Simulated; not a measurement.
# C₃H₁₀BFO: one molecule under many settings

How do the results and run time of C₃H₁₀BFO respond when the settings are drawn wide?

Method: the settings change from run to run; program: unnamed code, Gaussian basis.

### 1 The geometry

An earlier PBE0-D4 in a triple-zeta def2 set relaxation fixed the geometry.

SMILES `C[OH+][B-](C)(C)F`, 16 atoms, charge 0, spin multiplicity 1.

Atoms are counted from 1 here; the program's logs count them from 0.

Bond lengths: C1–O2 1.433 Å, C1–H7 1.090 Å, C1–H8 1.087 Å, C1–H9 1.090 Å, O2–B3 1.772 Å, O2–H10 0.964 Å, B3–C4 1.592 Å, B3–C5 1.589 Å, B3–F6 1.389 Å, C4–H11 1.095 Å, C4–H12 1.093 Å, C4–H13 1.097 Å, C5–H14 1.095 Å, C5–H15 1.094 Å, C5–H16 1.095 Å. Angles: O2–C1–H7 110.5°, O2–C1–H8 106.5°, O2–C1–H9 109.3°, H7–C1–H8 109.9°, H7–C1–H9 111.0°, H8–C1–H9 109.6°, C1–O2–B3 116.7°, C1–O2–H10 109.5°, B3–O2–H10 103.8°, O2–B3–C4 100.5°, O2–B3–C5 104.0°, O2–B3–F6 100.0°, C4–B3–C5 119.8°, C4–B3–F6 113.9°, C5–B3–F6 114.5°, B3–C4–H11 109.1°, B3–C4–H12 113.0°, B3–C4–H13 113.1° and more.

### 2 PBE0/6-31++G**

This run has atoms shaken by 0.03 Å, density fitting with def2-universal-jkfit, a grid of angular degree 11, D4 dispersion, high accuracy.

in.yaml reads:

```yaml
crystal:
  periodic: [false, false, false]
  atoms:
    - {symbol: C, position_ang: [0.241885, 1.526857, 1.464942]}
    - {symbol: O, position_ang: [0.753758, 0.314269, 0.849806]}
    - {symbol: B, position_ang: [-0.043533, -0.138447, -0.691878]}
    - {symbol: C, position_ang: [0.879254, -1.363699, -1.157867]}
    - {symbol: C, position_ang: [-1.510591, -0.469265, -0.260632]}
    - {symbol: F, position_ang: [0.093037, 1.008485, -1.339336]}
    - {symbol: H, position_ang: [0.270675, 2.294313, 0.763985]}
    - {symbol: H, position_ang: [-0.801384, 1.299017, 1.803631]}
    - {symbol: H, position_ang: [0.922632, 1.709128, 2.367970]}
    - {symbol: H, position_ang: [1.600814, 0.365262, 0.644804]}
    - {symbol: H, position_ang: [0.541359, -1.720059, -2.095838]}
    - {symbol: H, position_ang: [0.903964, -2.189340, -0.448990]}
    - {symbol: H, position_ang: [1.953038, -1.054225, -1.282645]}
    - {symbol: H, position_ang: [-2.054946, -0.829317, -1.109185]}
    - {symbol: H, position_ang: [-1.651053, -1.252430, 0.517857]}
    - {symbol: H, position_ang: [-2.155581, 0.338955, 0.099455]}
basis:
  gaussian: {orbitals: "6-31++G**", fitting: {mean_field: def2-universal-jkfit}, final_grid: {core_spheres: 5, valence_spheres: 4, degree: 11}}
hamiltonian: {xc: {name: PBE0}, dispersion: d4}
accuracy: high
```

Started as:

```sh
$ dft run in.yaml --threads 4 --pin off --events-out ev --progress --plain --max-ram 11315MiB
```

Log:

```text
Functional definition: PBE0
  name "PBE0"
  cite "Adamo & Barone, J. Chem. Phys. 110, 6158 (1999) doi:10.1063/1.478522"
  cite "Perdew, Burke & Ernzerhof, Phys. Rev. Lett. 77, 3865 (1996) doi:10.1103/PhysRevLett.77.3865"
  parent pbe
  parameter a = 0.25
  parameter kappa = 0.804
  parameter beta = 0.06672455060314922
  exchange = (1 - a)*pbe_x(kappa = kappa, mu = beta*pi^2/3) + a*exact_x
  correlation = pbe_c(beta = beta)
634 factors; integrals over basis functions are off by at most 2.5e-1 eV
mean field evaluation 1: about -8691.5732 eV, gradient 8.2e1 eV
mean field evaluation 2: about -8685.8344 eV, gradient 9.3e1 eV
mean field evaluation 4: about -8706.4725 eV, gradient 5.1e0 eV
mean field evaluation 8: about -8706.5511 eV, gradient 9.2e-2 eV
mean field evaluation 16: about -8706.5511 eV, gradient 6.4e-5 eV
mean field -8706.55112852 eV, -319.9598524609 hartree, gradient 1.8e-8 eV, S^2 0.000000; 0 other end points of the search recorded, 0 dependent functions left out
reference -8706.55113404 eV, -319.9598526635 hartree; 25, 25 occupied and 149, 149 virtual orbitals, 634 factors
Total energy: -8706.79869783 eV, -319.9689504652 hartree
```

Run time: 0.8 s. Hardware: 4 threads of Intel Xeon 6975P-C, shared host; peak memory 0.28 GiB.

### 3 B3LYP5/6-31++G**

Set apart from the defaults: the search for lower states set to full.

in.yaml reads:

```yaml
crystal:
  periodic: [false, false, false]
  atoms:
    - {symbol: C, position_ang: [0.257899, 1.504842, 1.482111]}
    - {symbol: O, position_ang: [0.704038, 0.287845, 0.871981]}
    - {symbol: B, position_ang: [-0.057656, -0.157438, -0.664642]}
    - {symbol: C, position_ang: [0.906513, -1.332997, -1.137628]}
    - {symbol: C, position_ang: [-1.561955, -0.481841, -0.269718]}
    - {symbol: F, position_ang: [0.111254, 1.028152, -1.368956]}
    - {symbol: H, position_ang: [0.267439, 2.320078, 0.758031]}
    - {symbol: H, position_ang: [-0.758444, 1.325813, 1.822957]}
    - {symbol: H, position_ang: [0.894723, 1.733229, 2.337101]}
    - {symbol: H, position_ang: [1.639588, 0.363023, 0.651549]}
    - {symbol: H, position_ang: [0.575396, -1.695023, -2.116097]}
    - {symbol: H, position_ang: [0.899110, -2.190890, -0.459757]}
    - {symbol: H, position_ang: [1.946704, -1.009702, -1.271164]}
    - {symbol: H, position_ang: [-2.085855, -0.853274, -1.156596]}
    - {symbol: H, position_ang: [-1.641527, -1.260313, 0.494174]}
    - {symbol: H, position_ang: [-2.120129, 0.395898, 0.071054]}
basis:
  gaussian: {orbitals: "6-31++G**"}
hamiltonian: {xc: {name: B3LYP5}}
scf: {lower_state_search: full}
output: {forces: true}
```

Same command.

Log:

```text
Functional definition: B3LYP5
  name "B3LYP5"
  cite "Stephens, Devlin, Chabalowski & Frisch, J. Phys. Chem. 98, 11623 (1994) doi:10.1021/j100096a001"
  cite "Becke, Phys. Rev. A 38, 3098 (1988) doi:10.1103/PhysRevA.38.3098"
  cite "Lee, Yang & Parr, Phys. Rev. B 37, 785 (1988) doi:10.1103/PhysRevB.37.785"
  cite "Vosko, Wilk & Nusair, Can. J. Phys. 58, 1200 (1980) doi:10.1139/p80-159"
  parameter a0 = 0.2
  parameter ax = 0.72
  parameter ac = 0.81
  exchange = (1 - a0 - ax)*slater_x + ax*b88_x + a0*exact_x
  correlation = (1 - ac)*vwn5_c + ac*lyp_c
1556 factors; integrals over basis functions are off by at most 1.2e-3 eV
mean field evaluation 1: about -8694.4322 eV, gradient 8.9e1 eV
mean field evaluation 2: about -8694.7115 eV, gradient 8.9e1 eV
mean field evaluation 4: about -8711.9064 eV, gradient 1.4e1 eV
mean field evaluation 8: about -8712.3111 eV, gradient 3.6e-1 eV
mean field evaluation 16: about -8712.3309 eV, gradient 9.8e-5 eV
mean field -8712.33088581 eV, -320.1722546235 hartree, gradient 2.8e-5 eV, S^2 0.000000; 0 other end points of the search recorded, 0 dependent functions left out
the calculation of the forces begins
reference -8712.33124837 eV, -320.1722679475 hartree; 25, 25 occupied and 149, 149 virtual orbitals, 1556 factors
Total energy: -8712.33124837 eV, -320.1722679475 hartree
Atom 0 at     0.257899     1.504842     1.482111 Å, force    -0.140054     0.397100     0.255947 eV/Å
Atom 1 at     0.704038     0.287845     0.871981 Å, force     0.023136    -0.296839    -0.016862 eV/Å
Atom 2 at    -0.057656    -0.157438    -0.664642 Å, force    -0.114466    -0.420038     0.082900 eV/Å
Atom 3 at     0.906513    -1.332997    -1.137628 Å, force     0.039928    -0.052587    -0.035282 eV/Å
Atom 4 at    -1.561955    -0.481841    -0.269718 Å, force    -0.079510    -0.005302     0.005209 eV/Å
Atom 5 at     0.111254     1.028152    -1.368956 Å, force     0.067699     0.478816    -0.295643 eV/Å
Atom 6 at     0.267439     2.320078     0.758031 Å, force     0.004727     0.067793    -0.048006 eV/Å
Atom 7 at    -0.758444     1.325813     1.822957 Å, force    -0.071716    -0.008358     0.035286 eV/Å
Atom 8 at     0.894723     1.733229     2.337101 Å, force     0.047970     0.019416     0.075644 eV/Å
Atom 9 at     1.639588     0.363023     0.651549 Å, force     0.285088    -0.012311    -0.022169 eV/Å
Atom 10 at     0.575396    -1.695023    -2.116097 Å, force    -0.020902    -0.045864    -0.106634 eV/Å
Atom 11 at     0.899110    -2.190890    -0.459757 Å, force     0.010965    -0.098536     0.062673 eV/Å
Atom 12 at     1.946704    -1.009702    -1.271164 Å, force     0.115529     0.019280    -0.021057 eV/Å
Atom 13 at    -2.085855    -0.853274    -1.156596 Å, force    -0.069684    -0.038502    -0.086501 eV/Å
Atom 14 at    -1.641527    -1.260313     0.494174 Å, force    -0.023815    -0.081385     0.081084 eV/Å
Atom 15 at    -2.120129     0.395898     0.071054 Å, force    -0.074894     0.077318     0.033412 eV/Å
Dipole moment:     0.334513     0.252231     0.676365 e Å
```

Run time: 2.1 s. Hardware: 4 threads of Intel Xeon 6975P-C, shared host; peak memory 0.49 GiB.

Largest force 0.567 eV/Å, dipole 3.82 D.

### 4 rPW86-PBE/def2-SVPD

Options: D4 dispersion.

in.yaml, as its differences from that of step 3:

```diff
@@ -20,5 +20,4 @@
 basis:
-  gaussian: {orbitals: "6-31++G**"}
-hamiltonian: {xc: {name: B3LYP5}}
-scf: {lower_state_search: full}
+  gaussian: {orbitals: def2-SVPD}
+hamiltonian: {xc: {name: rPW86-PBE}, dispersion: d4}
 output: {forces: true}
```

Launched as before.

Log:

```text
Functional definition: rPW86-PBE
  name "rPW86-PBE"
  cite "Murray, Lee & Langreth, J. Chem. Theory Comput. 5, 2754 (2009) doi:10.1021/ct900365q"
  cite "Perdew, Burke & Ernzerhof, Phys. Rev. Lett. 77, 3865 (1996) doi:10.1103/PhysRevLett.77.3865"
  parent pbe
  exchange = rpw86_x
  correlation = pbe_c
1676 factors; their error is unknown
mean field evaluation 1: about -8709.4951 eV, gradient 9.0e1 eV
mean field evaluation 2: about -8677.3301 eV, gradient 1.4e2 eV
mean field evaluation 4: about -8727.5770 eV, gradient 1.2e1 eV
mean field evaluation 8: about -8727.8381 eV, gradient 4.0e-1 eV
mean field evaluation 16: about -8727.7638 eV, gradient 2.9e-4 eV
mean field -8727.76375215 eV, -320.7394020007 hartree, gradient 4.3e-5 eV, S^2 0.000000; 0 other end points of the search recorded, 0 dependent functions left out
the calculation of the forces begins
reference -8727.76388407 eV, -320.7394068486 hartree; 25, 25 occupied and 181, 181 virtual orbitals, 1676 factors
Total energy: -8728.09314080 eV, -320.7515068105 hartree
Atom 0 at     0.257899     1.504842     1.482111 Å, force    -0.100202     0.259211     0.192036 eV/Å
Atom 1 at     0.704038     0.287845     0.871981 Å, force    -0.110174    -0.480248     0.093326 eV/Å
Atom 2 at    -0.057656    -0.157438    -0.664642 Å, force    -0.142461    -0.584458     0.151411 eV/Å
Atom 3 at     0.906513    -1.332997    -1.137628 Å, force    -0.086277     0.097991     0.041068 eV/Å
Atom 4 at    -1.561955    -0.481841    -0.269718 Å, force     0.127918     0.033364    -0.026154 eV/Å
Atom 5 at     0.111254     1.028152    -1.368956 Å, force     0.092019     0.752287    -0.458790 eV/Å
Atom 6 at     0.267439     2.320078     0.758031 Å, force     0.001001     0.331093    -0.277070 eV/Å
Atom 7 at    -0.758444     1.325813     1.822957 Å, force    -0.398309    -0.062738     0.134164 eV/Å
Atom 8 at     0.894723     1.733229     2.337101 Å, force     0.225955     0.088172     0.305886 eV/Å
Atom 9 at     1.639588     0.363023     0.651549 Å, force     0.554179    -0.013744    -0.110794 eV/Å
Atom 10 at     0.575396    -1.695023    -2.116097 Å, force    -0.120239    -0.130820    -0.354416 eV/Å
Atom 11 at     0.899110    -2.190890    -0.459757 Å, force    -0.008407    -0.322705     0.257717 eV/Å
Atom 12 at     1.946704    -1.009702    -1.271164 Å, force     0.384551     0.122815    -0.044901 eV/Å
Atom 13 at    -2.085855    -0.853274    -1.156596 Å, force    -0.188105    -0.131302    -0.313224 eV/Å
Atom 14 at    -1.641527    -1.260313     0.494174 Å, force    -0.024142    -0.288361     0.286787 eV/Å
Atom 15 at    -2.120129     0.395898     0.071054 Å, force    -0.207308     0.329443     0.122956 eV/Å
Dipole moment:     0.326306     0.235207     0.659952 e Å
```

Run time: 3.5 s. Hardware: 4 threads of Intel Xeon 6975P-C, shared host; peak memory 0.35 GiB.

Largest force 0.886 eV/Å, dipole 3.71 D.

### 5 MP2/6-31++G**

Options: atoms shaken by 0.08 Å, a grid of angular degree 23.

in.yaml reads:

```yaml
crystal:
  periodic: [false, false, false]
  atoms:
    - {symbol: C, position_ang: [0.312357, 1.428012, 1.558930]}
    - {symbol: O, position_ang: [0.768924, 0.287923, 0.819772]}
    - {symbol: B, position_ang: [0.008229, -0.093329, -0.684715]}
    - {symbol: C, position_ang: [0.888332, -1.441728, -1.229931]}
    - {symbol: C, position_ang: [-1.498360, -0.467250, -0.277656]}
    - {symbol: F, position_ang: [-0.047734, 1.007069, -1.360105]}
    - {symbol: H, position_ang: [0.337218, 2.314034, 0.629515]}
    - {symbol: H, position_ang: [-0.790116, 1.323438, 1.801718]}
    - {symbol: H, position_ang: [0.775418, 1.663565, 2.353264]}
    - {symbol: H, position_ang: [1.705047, 0.512086, 0.691352]}
    - {symbol: H, position_ang: [0.514062, -1.591436, -2.104752]}
    - {symbol: H, position_ang: [1.017096, -2.182295, -0.439802]}
    - {symbol: H, position_ang: [2.034266, -0.979513, -1.290757]}
    - {symbol: H, position_ang: [-1.984873, -0.876484, -1.191178]}
    - {symbol: H, position_ang: [-1.816234, -1.223628, 0.355677]}
    - {symbol: H, position_ang: [-2.123341, 0.389118, 0.125199]}
basis:
  gaussian: {orbitals: "6-31++G**", final_grid: {core_spheres: 8, valence_spheres: 7, degree: 23}}
hamiltonian: {xc: {name: HF}}
correlation: {method: mp2}
```

Same command.

Log:

```text
Functional definition: HF
  name "HF"
  cite "Fock, Z. Phys. 61, 126 (1930) doi:10.1007/BF01340294"
  parent pbe
  exchange = exact_x
  correlation = 0
1555 factors; integrals over basis functions are off by at most 1.2e-3 eV
mean field evaluation 1: about -8657.5255 eV, gradient 5.0e1 eV
mean field evaluation 2: about -8657.6113 eV, gradient 5.0e1 eV
mean field evaluation 4: about -8663.7285 eV, gradient 4.2e0 eV
mean field evaluation 8: about -8663.7971 eV, gradient 4.0e-4 eV
mean field -8663.79711508 eV, -318.3886714465 hartree, gradient 3.6e-6 eV, S^2 0.000000; 0 other end points of the search recorded, 0 dependent functions left out
6 core orbitals not correlated: weight in the atoms' cores, before any rotation towards them, 1.000 or more for the frozen orbitals, at most 0.000 for the correlated occupied ones
reference -8663.79711508 eV, -318.3886714465 hartree; 19, 19 occupied and 149, 149 virtual orbitals, 1555 factors
second order -24.86030639 eV of doubles, -0.00000000 eV of singles
Total energy: -8688.65742146 eV, -319.3022708552 hartree
```

It took 1 s on 4 threads of Intel Xeon 6975P-C, shared host; peak memory 0.43 GiB.

### 6 wPBEh/def2-mTZVPP

Options: atoms shaken by 0.15 Å, the search for lower states set to light.

in.yaml reads:

```yaml
crystal:
  periodic: [false, false, false]
  atoms:
    - {symbol: C, position_ang: [0.415502, 1.497989, 1.311996]}
    - {symbol: O, position_ang: [0.755807, 0.041224, 0.775581]}
    - {symbol: B, position_ang: [-0.070829, -0.027784, -0.571957]}
    - {symbol: C, position_ang: [0.986925, -1.162816, -1.131316]}
    - {symbol: C, position_ang: [-1.519536, -0.679759, -0.156266]}
    - {symbol: F, position_ang: [-0.132835, 0.909136, -1.521459]}
    - {symbol: H, position_ang: [0.157144, 2.259840, 0.758779]}
    - {symbol: H, position_ang: [-0.796257, 1.145000, 1.621658]}
    - {symbol: H, position_ang: [1.244729, 1.656346, 2.198560]}
    - {symbol: H, position_ang: [1.579886, 0.148215, 0.709046]}
    - {symbol: H, position_ang: [0.667271, -1.781466, -1.978964]}
    - {symbol: H, position_ang: [1.208658, -1.916883, -0.504634]}
    - {symbol: H, position_ang: [1.863903, -1.027332, -1.463556]}
    - {symbol: H, position_ang: [-2.036571, -0.823674, -1.284741]}
    - {symbol: H, position_ang: [-1.445643, -1.036558, 0.692991]}
    - {symbol: H, position_ang: [-2.322905, 0.326622, -0.004508]}
basis:
  gaussian: {orbitals: def2-mTZVPP}
hamiltonian: {xc: {name: wPBEh}}
scf: {lower_state_search: light}
output: {forces: true}
```

The command is unchanged.

Log:

```text
Functional definition: wPBEh
  name "wPBEh"
  cite "Heyd, Scuseria & Ernzerhof, J. Chem. Phys. 118, 8207 (2003) doi:10.1063/1.1564060"
  cite "Krukau, Vydrov, Izmaylov & Scuseria, J. Chem. Phys. 125, 224106 (2006) doi:10.1063/1.2404663"
  cite "Heyd & Scuseria, J. Chem. Phys. 120, 7274 (2004) doi:10.1063/1.1668634"
  cite "Ernzerhof & Perdew, J. Chem. Phys. 109, 3313 (1998) doi:10.1063/1.476928"
  cite "Perdew, Burke & Ernzerhof, Phys. Rev. Lett. 77, 3865 (1996) doi:10.1103/PhysRevLett.77.3865"
  parent pbe
  parameter a = 0.25
  parameter omega = 0.11/bohr
  exchange = wpbe_x - a*pbe_x_sr(omega) + a*exact_x_sr(omega)
  correlation = pbe_c
1601 factors; integrals over basis functions are off by at most 1.2e-3 eV
125 factors; integrals over basis functions are off by at most 2.5e-7 eV
mean field evaluation 1: about -8689.1763 eV, gradient 8.2e1 eV
mean field evaluation 2: about -8677.0896 eV, gradient 1.0e2 eV
mean field evaluation 4: about -8703.2696 eV, gradient 8.7e0 eV
mean field evaluation 8: about -8703.7142 eV, gradient 4.5e-1 eV
mean field evaluation 16: about -8703.7146 eV, gradient 1.4e-4 eV
mean field -8703.71461920 eV, -319.8556126659 hartree, gradient 2.4e-5 eV, S^2 0.000000; 0 other end points of the search recorded, 0 dependent functions left out
the calculation of the forces begins
reference -8703.71466105 eV, -319.8556142037 hartree; 25, 25 occupied and 149, 149 virtual orbitals, 1601 factors
Total energy: -8703.71466105 eV, -319.8556142037 hartree
Atom 0 at     0.415502     1.497989     1.311996 Å, force    -1.497679    -7.166360     7.669002 eV/Å
Atom 1 at     0.755807     0.041224     0.775581 Å, force   -10.784780     4.599972     2.328655 eV/Å
Atom 2 at    -0.070829    -0.027784    -0.571957 Å, force     0.399340    -5.512684    -1.791323 eV/Å
Atom 3 at     0.986925    -1.162816    -1.131316 Å, force    -6.964282    -0.936516    -0.840089 eV/Å
Atom 4 at    -1.519536    -0.679759    -0.156266 Å, force    -2.768121     9.664535   -11.173028 eV/Å
Atom 5 at    -0.132835     0.909136    -1.521459 Å, force    -0.002528     2.747185    -0.043996 eV/Å
Atom 6 at     0.157144     2.259840     0.758779 Å, force     0.048121     3.769607    -4.357233 eV/Å
Atom 7 at    -0.796257     1.145000     1.621658 Å, force     3.723065     1.366600     0.220595 eV/Å
Atom 8 at     1.244729     1.656346     2.198560 Å, force    -2.672154    -0.130955    -2.227251 eV/Å
Atom 9 at     1.579886     0.148215     0.709046 Å, force    10.919592     0.420694    -1.718387 eV/Å
Atom 10 at     0.667271    -1.781466    -1.978964 Å, force    -0.954147     0.274769    -0.226700 eV/Å
Atom 11 at     1.208658    -1.916883    -0.504634 Å, force     0.232866    -2.911379     3.197101 eV/Å
Atom 12 at     1.863903    -1.027332    -1.463556 Å, force     7.125478     2.843698    -2.526584 eV/Å
Atom 13 at    -2.036571    -0.823674    -1.284741 Å, force     1.363933    -1.361069     3.567527 eV/Å
Atom 14 at    -1.445643    -1.036558     0.692991 Å, force    -0.358133    -5.393014     7.767063 eV/Å
Atom 15 at    -2.322905     0.326622    -0.004508 Å, force     2.189428    -2.275082     0.154647 eV/Å
Dipole moment:     0.473113     0.474850     0.814752 e Å
```

Run time: 2 s. Hardware: 4 threads of Intel Xeon 6975P-C, shared host; peak memory 0.51 GiB.

Largest force 15.030 eV/Å, dipole 5.07 D.

### 7 B3LYP/6-31G

Options: atoms shaken by 0.08 Å, density fitting with def2-universal-jkfit, D3(BJ) with three-body dispersion.

in.yaml reads:

```yaml
crystal:
  periodic: [false, false, false]
  atoms:
    - {symbol: C, position_ang: [0.385183, 1.306496, 1.336159]}
    - {symbol: O, position_ang: [0.745194, 0.507789, 0.827484]}
    - {symbol: B, position_ang: [0.011423, -0.103912, -0.652562]}
    - {symbol: C, position_ang: [0.965912, -1.328815, -1.198553]}
    - {symbol: C, position_ang: [-1.718183, -0.577265, -0.319852]}
    - {symbol: F, position_ang: [0.141607, 0.863342, -1.364781]}
    - {symbol: H, position_ang: [0.441652, 2.348196, 0.661878]}
    - {symbol: H, position_ang: [-0.747759, 1.291119, 1.796310]}
    - {symbol: H, position_ang: [0.886414, 1.779036, 2.317978]}
    - {symbol: H, position_ang: [1.625610, 0.453824, 0.613337]}
    - {symbol: H, position_ang: [0.538160, -1.815078, -2.059775]}
    - {symbol: H, position_ang: [0.902004, -2.153705, -0.559374]}
    - {symbol: H, position_ang: [1.923522, -1.030621, -1.245824]}
    - {symbol: H, position_ang: [-2.086596, -0.740357, -1.174579]}
    - {symbol: H, position_ang: [-1.534884, -1.250423, 0.424091]}
    - {symbol: H, position_ang: [-2.117419, 0.388886, -0.029908]}
basis:
  gaussian: {orbitals: 6-31G, fitting: {mean_field: def2-universal-jkfit}}
hamiltonian: {xc: {name: B3LYP}, dispersion: d3bjatm}
```

Same command.

Log:

```text
Functional definition: B3LYP
  name "B3LYP"
  cite "Stephens, Devlin, Chabalowski & Frisch, J. Phys. Chem. 98, 11623 (1994) doi:10.1021/j100096a001"
  cite "Becke, Phys. Rev. A 38, 3098 (1988) doi:10.1103/PhysRevA.38.3098"
  cite "Lee, Yang & Parr, Phys. Rev. B 37, 785 (1988) doi:10.1103/PhysRevB.37.785"
  cite "Vosko, Wilk & Nusair, Can. J. Phys. 58, 1200 (1980) doi:10.1139/p80-159"
  parameter a0 = 0.2
  parameter ax = 0.72
  parameter ac = 0.81
  exchange = (1 - a0 - ax)*slater_x + ax*b88_x + a0*exact_x
  correlation = (1 - ac)*vwn_rpa_c + ac*lyp_c
634 factors; integrals over basis functions are off by at most 6.6e-2 eV
mean field evaluation 1: about -8690.9056 eV, gradient 7.6e1 eV
mean field evaluation 2: about -8686.6561 eV, gradient 8.6e1 eV
mean field evaluation 4: about -8703.2993 eV, gradient 3.1e0 eV
mean field evaluation 8: about -8703.3208 eV, gradient 2.9e-2 eV
mean field -8703.32078679 eV, -319.8411395918 hartree, gradient 4.7e-5 eV, S^2 0.000000; 0 other end points of the search recorded, 0 dependent functions left out
reference -8703.32101180 eV, -319.8411478608 hartree; 25, 25 occupied and 49, 49 virtual orbitals, 634 factors
Total energy: -8703.83284359 eV, -319.8599573322 hartree
```

It took 0.45 s on 4 threads of Intel Xeon 6975P-C, shared host.

(Continued in part 2 of 2.)
